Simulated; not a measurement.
# CdS: stress in a strained cell

CdS is deformed so: equal xx and yy strain of -2 %. What stress and forces result, by LAPW, PAW and all-electron datasets made for the crystal?

Computed with an electronic-structure code (DFT PBE, scalar-relativistic, unless a step's input says otherwise).

### 1 Starting point

It takes space group F-43m (No. 216, cubic). The conventional cell has a = 5.886 Å, b = 5.886 Å, c = 5.886 Å, α = 90.00°, β = 90.00°, γ = 90.00°. Cd (site symmetry -43m) has 4 S at 2.55 Å as nearest neighbours. S (site symmetry -43m) has 4 Cd at 2.55 Å as nearest neighbours.

As a file:

```cif
data_structure
_symmetry_space_group_name_H-M 'F-43m'
_symmetry_Int_Tables_number 216
_cell_length_a 5.8859
_cell_length_b 5.8859
_cell_length_c 5.8859
_cell_angle_alpha 90.000
_cell_angle_beta 90.000
_cell_angle_gamma 90.000
_cell_volume 203.91
loop_
_atom_site_label
_atom_site_type_symbol
_atom_site_symmetry_multiplicity
_atom_site_Wyckoff_symbol
_atom_site_fract_x
_atom_site_fract_y
_atom_site_fract_z
_atom_site_occupancy
Cd1 Cd 4 a 0.00000 0.00000 0.00000 1
S1 S 4 c 0.25000 0.25000 0.25000 1
```

The file gives the conventional cell by its symmetry; the runs use the cell typed in the input.

Atoms are numbered in the order of the input: Cd1, S2.

### 2 After the deformation

Space group F-43m before, I-4m2 after.

### 3 All-electron LAPW

input.yaml

```yaml
crystal:
  lattice:
    - [0.0, 2.8840943956, 2.9429534649]
    - [2.8840943956, 0.0, 2.9429534649]
    - [2.8840943956, 2.8840943956, 0.0]
  atoms:
    - { symbol: Cd, position: [0.0, 0.0, 0.0] }
    - { symbol: S, position: [0.75, 0.75, 0.75] }
kpoints:
  mp_grid: { grid: [7, 7, 7] }
  band_path:
    path:
      - [0.0, 0.0, 0.0]
      - [0.5, 0.0, 0.5]
      - [0.75, 0.25, 0.5]
      - [0.5, 0.5, 0.5]
      - [0.0, 0.0, 0.0]
      - [0.5, 0.5, 0.0]
      - [0.62995, 0.62995, 0.2599]
      - [0.37005, 0.37005, 0.7401]
      - [0.0, 0.0, 0.0]
    npoints: 5
scf:
  occupations: { method: fermi_dirac, width: 0.02 }
hamiltonian:
  xc: pbe
  pseudopotentials: { kind: all_electron, lapw: { basis_error: 0.0005 } }
output:
  forces: true
  stress: true
  eigenvalues: true
```

Launch:

```sh
$ dft run input.yaml --threads 1 --pin off --max-ram 3072MiB --backend cpu --events-out ev --progress --plain --runs-dir out
```

Log, shortened:

```text
LAPW: plane waves up to 8.410 Å⁻¹, error target 5.0e-4 eV per atom; small_component_spin mean_spin; S in spheres of 1.095 Å, 14 of its electrons in bands, Dirac shells []; Cd in spheres of 1.419 Å, 20 of its electrons in bands, Dirac shells []
[...]
Pseudopotentials: kind: all_electron
Pseudopotential: Cd, LAPW, valence charge 20, Koelling and Harmon's equation, gaussian nucleus
Pseudopotential: S, LAPW, valence charge 14, Koelling and Harmon's equation, gaussian nucleus
Functional definition: PBE
[...]
Crystal: 2 atoms, lattice volume = 48.959 Å³
Basis set: ecut = 269.46266000373447 eV, 531 PW (Γ), exchange–correlation at level 2
Bands: 21, of which v1, the nominal top of the filled ones, is band 17 counted from 1 (16 counted from 0)
Symmetry: 8 space group operations
Space group: I-4m2 (ITA 119), of the structure as read, at distance tolerance 3.7e-5 Å
k-points: 40 of 343 (time reversal used)
[...]
SCF iter   1: F=—  HF=-163099.937380 eV  |F-HF|=—  |Δ(HF+E_count)|=         —  Δρ=3.84e-2  dr2=1.46e0  ethr=4.27e-3  ⟨swp⟩=2.0  Hψ=5757  notcnv=0
[...]
the basis was enlarged: its passes take 1.4 MiB over the memory plan, 1 of 1 planned eigensolver slots
[...]
SCF iter   7: F=-163099.393019 eV  HF=-163099.393019 eV  |F-HF|=8.88e-9  |Δ(HF+E_count)|=   1.33e-6  Δρ=3.89e-6  dr2=5.91e-9  ethr=1.35e-9  ⟨swp⟩=3.0  Hψ=2540  notcnv=0
[...]
NSCF: frozen V_eff on 41 k-points
SCF converged after 7 iterations
Free energy (F): -163099.393019 eV
[...]
E sigma→0 (E₀):  -163099.393019 eV
Fermi energy:    8.552872 eV
[...]
--- Forces (eV/Å), atoms counted from 1 ---
  atom   1  Cd    -0.00000000    -0.00000000    -0.00000000
  atom   2  S      0.00000000     0.00000000     0.00000000
[...]
--- Stress (GPa, compression-positive) ---
        3.890195      -0.000000      -0.000000
       -0.000000       3.890195      -0.000000
       -0.000000      -0.000000       3.557587
  P = ⅓ Tr σ = 3.7793 GPa (37.793 kbar)
--- Band table (eV; the first three rows and the last of 40) ---
  k-point 0: bands = ["-196.5451", "-141.3210", "-141.3172", "-141.3172", "-93.3832", "-54.4558", "-54.4558", "-54.4510", "-4.4972", "0.1682", "0.1805", "0.1805", "0.6694", "0.6789", "7.9059", "7.9698", "7.9698", "9.1216", "14.4729", "14.4796", "14.4796"]
[...]
```

Wall time 17 s (1 thread of Intel Xeon Platinum 8488C (Sapphire Rapids), shared host); peak memory 0.35 GiB.

Read from it: pressure 3.78 GPa; gap 1.15 eV, direct at Γ.

### 4 PAW on the default files

input.yaml

```yaml
crystal:
  lattice:
    - [0.0, 2.8840943956, 2.9429534649]
    - [2.8840943956, 0.0, 2.9429534649]
    - [2.8840943956, 2.8840943956, 0.0]
  atoms:
    - { symbol: Cd, position: [0.0, 0.0, 0.0] }
    - { symbol: S, position: [0.75, 0.75, 0.75] }
kpoints:
  mp_grid: { grid: [7, 7, 7] }
scf:
  occupations: { method: fermi_dirac, width: 0.02 }
hamiltonian:
  xc: pbe
  pseudopotentials: { kind: paw }
output:
  forces: true
  stress: true
  eigenvalues: true
  efg: { contact_densities: true }
```

Launch:

```sh
$ dft run input.yaml --threads 1 --pin off --max-ram 3072MiB --backend cpu --events-out ev --progress --plain --runs-dir out
```

Log:

```text
Cd: output.efg is read without spin–orbit coupling, which moves field gradients at and beside such atoms by some per cent and up to a factor of two; PAW files take it under magnetization.noncollinear and magnetization.spin_orbit
Engine: dft
Pseudopotentials: kind: paw
Pseudopotential: Cd, paw, valence charge 20, recommended cutoff 420 eV (normal)
Pseudopotential: S, paw, valence charge 6, recommended cutoff 420 eV (normal)
[... 1 set-up line as earlier in the session ...]
  parameter kappa = 0.804
  parameter beta = 0.06672455060314922
  exchange = pbe_x(kappa = kappa, mu = beta*pi^2/3)
  correlation = pbe_c(beta = beta)
Crystal: 2 atoms, lattice volume = 48.959 Å³
Basis set: ecut = 420 eV, 941 PW (Γ), exchange–correlation on 60×60×60 points (8 copies of the dense FFT grid, shifted against one another)
Bands: 17, of which v1, the nominal top of the filled ones, is band 13 counted from 1 (12 counted from 0)
[... 2 set-up lines as earlier in the session ...]
k-points: 40 of 343 (time reversal used)
Non-local potential: Cd, projectors of the file, l = 0: 3, l = 1: 2, l = 2: 2, l = 3: 1
Non-local potential: S, projectors of the file, l = 0: 2, l = 1: 2, l = 2: 2
PAW form: soft (Blöchl's): semilocal exchange-correlation on the pseudo side does not see the compensation charge
PAW one-centre angular grid: Cd, 590 points (default); XC on 64 Gauss nodes
PAW one-centre angular grid: S, 110 points (default); XC on 64 Gauss nodes
Initial density: superposition of atomic densities (neutral atoms: chi_scale 0, normalization atom), corrected by the library's trained network
Initial wavefunctions: pseudopotential atomic-orbital guess
Functional: x = pbe(κ = 0.804, μ = 0.2195149727645171), c = pbe(β = 0.06672455060314922)
SCF iter   1: F=—  HF=-9157.792375 eV  |F-HF|=—  |Δ(HF+E_count)|=         —  Δρ=5.81e-4  dr2=1.85e-4  ethr=1.77e-3  ⟨swp⟩=5.9  Hψ=3513  notcnv=0
preconditioner: auto → none  [insulator: Δε(μ)=1.147 eV  Ē_g=12.430 eV  σ=0.020 eV  W_gap=1.00  n_scr=14 (ndim 8)  ℏωp=22.5 eV  f_vac=0.127  D(μ)=0.00/eV (n_scr^D=0)  ε∞_Penn≈4.3]
SCF iter   2: F=—  HF=-9157.793077 eV  |F-HF|=—  |Δ(HF+E_count)|=   7.02e-4  Δρ=3.19e-4  dr2=2.85e-5  ethr=7.13e-7  ⟨swp⟩=2.6  Hψ=1600  notcnv=0
SCF iter   3: F=—  HF=-9157.793087 eV  |F-HF|=—  |Δ(HF+E_count)|=   1.05e-5  Δρ=1.15e-4  dr2=2.88e-6  ethr=1.09e-7  ⟨swp⟩=2.2  Hψ=1083  notcnv=0
SCF iter   4: F=—  HF=-9157.793107 eV  |F-HF|=—  |Δ(HF+E_count)|=   2.02e-5  Δρ=3.07e-5  dr2=2.25e-7  ethr=1.11e-8  ⟨swp⟩=2.0  Hψ=1040  notcnv=0
iter 5 did not close the SCF: its close was put off for the readings that it lacked (scf_convergence_deferred on its scf_iter line)
SCF iter   5: F=-9157.793109 eV  HF=-9157.793109 eV  |F-HF|=4.89e-8  |Δ(HF+E_count)|=   1.72e-6  Δρ=7.14e-6  dr2=3.55e-8  ethr=8.66e-10  ⟨swp⟩=2.0  Hψ=1040  notcnv=0
SCF iter   6: F=-9157.793109 eV  HF=-9157.793109 eV  |F-HF|=2.24e-9  |Δ(HF+E_count)|=   6.37e-8  Δρ=3.25e-6  dr2=3.51e-9  ethr=1.36e-10  ⟨swp⟩=2.0  Hψ=2372  notcnv=0
SCF 1 converged in 6 iterations: F = -9157.793109 eV  dr2 = 3.51e-9
SCF converged after 6 iterations
Free energy (F): -9157.793109 eV
Harris-Foulkes:  -9157.793109 eV  (|F-HF|=2.24e-9)
Internal energy: -9157.793109 eV  (E = F + TS)
E sigma→0 (E₀):  -9157.793109 eV
Fermi energy:    7.704197 eV
--- Per-component energies (eV) ---
  E_band       = -502.646632
  E_kinetic    = 612.369424
  E_local      = -3992.086487  (includes V_loc(G=0)·N_el)
  E_nonlocal   = 62.129869
  E_hartree    = 1834.778048
  E_xc         = -274.159176
  E_vxc        = -309.475175  (∫ρ·V_xc dr)
  E_paw        = -4683.717128  (= ΣΔE_a)
  E_vpaw       = -545.139169  (= ΣTr[D̂ρ^β])
  E_aug_tail   = 0.000016  (compensation charges beyond the density's cutoff)
  E_ewald      = -2717.107675
  E_smearing   = -0.000000  (= −TS)
  E_closure    = -0.000000  (closes the sum)
  Σ components = -9157.793109   (vs F -9157.793109, Δ=0.00e0)
--- Forces (eV/Å), atoms counted from 1 ---
  atom   1  Cd     0.00000000    -0.00000000     0.00000000
  atom   2  S     -0.00000000    -0.00000000     0.00000000
  max |Σ_I F_I| component: 1.39e-16 eV/Å
--- Stress (GPa, compression-positive) ---
        3.855025       0.000000      -0.000000
       -0.000000       3.855025      -0.000000
       -0.000000      -0.000000       3.520236
  P = ⅓ Tr σ = 3.7434 GPa (37.434 kbar)
--- PAW observables at the nuclei: V_zz in 10²¹ V/m², potentials from the cell's mean, atoms counted from 1 ---
  atom   1  Cd V_zz =    -0.677794   η = 0.0000   by run symmetry: allowed
            electrostatic potential = -7704.351507 V   contact ρ = 1035902.973728 e/Å³
  atom   2  S  V_zz =    +0.405765   η = 0.0000   by run symmetry: allowed
            electrostatic potential = -1633.831071 V   contact ρ = 19766.271224 e/Å³
--- Band table (eV; the first three rows and the last of 40) ---
  k-point 0: bands = ["-94.2232", "-55.2980", "-55.2980", "-55.2927", "-5.3468", "-0.6789", "-0.6663", "-0.6663", "-0.1766", "-0.1674", "7.0572", "7.1212", "7.1212", "8.2729", "13.6202", "13.6267", "13.6267"]
  k-point 1: bands = ["-94.2232", "-55.2981", "-55.2980", "-55.2928", "-5.2642", "-0.6459", "-0.6364", "-0.5979", "-0.1765", "-0.1697", "5.8614", "6.9156", "6.9658", "9.2552", "13.3240", "13.8662", "13.8889"]
  k-point 2: bands = ["-94.2232", "-55.2983", "-55.2980", "-55.2929", "-5.0773", "-0.5887", "-0.5776", "-0.3311", "-0.1629", "-0.1623", "4.1665", "6.5764", "6.6442", "10.0191", "13.5340", "14.1301", "14.2203"]
  k-point 39: bands = ["-94.2232", "-55.2983", "-55.2982", "-55.2933", "-4.7780", "-0.4473", "-0.3267", "-0.3022", "-0.1003", "0.3334", "3.0356", "4.8692", "5.3561", "11.0613", "11.9777", "15.8985", "17.0299"]
```

It took 3.3 s on 1 thread of Intel Xeon Platinum 8488C (Sapphire Rapids), shared host; peak memory 0.41 GiB.

This run gives: pressure 3.74 GPa; gap on the k mesh 1.15 eV (an odd mesh misses the zone boundary); Vzz Cd1 -0.68 (η = 0.00), S2 0.41 (η = 0.00) (10²¹ V/m²).

### 5 Datasets made for this crystal

input.yaml: that of step 4 with these lines changed.

```diff
@@ -14,3 +14,3 @@
   xc: pbe
-  pseudopotentials: { kind: paw }
+  pseudopotentials: { kind: all_electron, datasets: crystal }
 output:
```

Launch:

```sh
$ dft run input.yaml --threads 1 --pin off --max-ram 3072MiB --backend cpu --events-out ev --progress --plain --runs-dir out
```

Log, shortened:

```text
[...]
Cd: output.efg is read without spin–orbit coupling, which moves field gradients at and beside such atoms by some per cent and up to a factor of two; PAW files take it under magnetization.noncollinear and magnetization.spin_orbit
[...]
[... 1 set-up line as earlier in the session ...]
Pseudopotential: Cd, paw, valence charge 20, recommended cutoff 260 eV (normal), Koelling and Harmon's equation, gaussian nucleus
Pseudopotential: S, paw, valence charge 6, recommended cutoff 260 eV (normal), Koelling and Harmon's equation, gaussian nucleus
[... 1 set-up line as earlier in the session ...]
[...]
Crystal: 2 atoms, lattice volume = 48.959 Å³
Basis set: ecut = 260 eV, 475 PW (Γ), exchange–correlation on 48×48×48 points (8 copies of the dense FFT grid, shifted against one another)
Bands: 13, of which v1, the nominal top of the filled ones, is band 9 counted from 1 (8 counted from 0)
[... 1 set-up line as earlier in the session ...]
[...]
--- Forces (eV/Å), atoms counted from 1 ---
  atom   1  Cd    -0.00000000    -0.00000000     0.00000000
  atom   2  S     -0.00000000    -0.00000000    -0.00000000
[...]
--- Stress (GPa, compression-positive) ---
        3.887869       0.000000      -0.000000
        0.000000       3.887869      -0.000000
       -0.000000      -0.000000       3.555159
  P = ⅓ Tr σ = 3.7770 GPa (37.770 kbar)
  It holds what live shells' own plane waves past their cutoff add
--- PAW observables at the nuclei: V_zz in 10²¹ V/m², potentials from the cell's mean, atoms counted from 1 ---
  atom   1  Cd V_zz =    -0.680823   η = 0.0000   by run symmetry: allowed
            electrostatic potential = -7704.240493 V   contact ρ = 1035883.376300 e/Å³
  atom   2  S  V_zz =    +0.404975   η = 0.0000   by run symmetry: allowed
            electrostatic potential = -1633.708773 V   contact ρ = 19784.366194 e/Å³
--- Band table (eV; the first three rows and the last of 40) ---
  k-point 0: bands = ["-4.4972", "0.1683", "0.1806", "0.1806", "0.6695", "0.6790", "7.9059", "7.9699", "7.9699", "9.1217", "14.4729"]
[...]
```

Run time: 7.6 s. Hardware: 1 thread of Intel Xeon Platinum 8488C (Sapphire Rapids), shared host; peak memory 0.57 GiB.

In short: pressure 3.78 GPa; gap on the k mesh 1.15 eV (an odd mesh misses the zone boundary); Vzz Cd1 -0.68 (η = 0.00), S2 0.40 (η = 0.00) (10²¹ V/m²).

### 6 Side by side

Stress (GPa, compression positive):

| method | xx | yy | zz | yz | xz | xy |
| --- | --- | --- | --- | --- | --- | --- |
| LAPW | 3.89 | 3.89 | 3.56 | 0.00 | 0.00 | 0.00 |
| PAW | 3.86 | 3.86 | 3.52 | 0.00 | 0.00 | 0.00 |
| crystal datasets | 3.89 | 3.89 | 3.56 | 0.00 | 0.00 | 0.00 |

| method | pressure (GPa) | gap on the k mesh (eV) | Vzz Cd1 (10²¹ V/m²) | Vzz S2 (10²¹ V/m²) | SCF cycles, all passes |
| --- | --- | --- | --- | --- | --- |
| LAPW | 3.78 | 1.15 | – | – | 7 |
| PAW | 3.74 | 1.15 | -0.68 | 0.41 | 6 |
| crystal datasets | 3.78 | 1.15 | -0.68 | 0.40 | 8 |

### 7 Summary of results

| quantity | value |
| --- | --- |
| pressure | LAPW 3.78, PAW 3.74, crystal datasets 3.78 GPa |
| largest shear or deviatoric stress (LAPW) | 0.22 GPa |

**Reading.** The largest part of the stress beyond the pressure is 0.22 GPa in size, in the zz component; the atoms are carried along and not relaxed. No run of the undeformed cell stands beside it, so the pressure holds what the given cell had before the change. PAW: stress within 0.04 GPa of LAPW. Crystal datasets: stress within 0.01 GPa of LAPW.
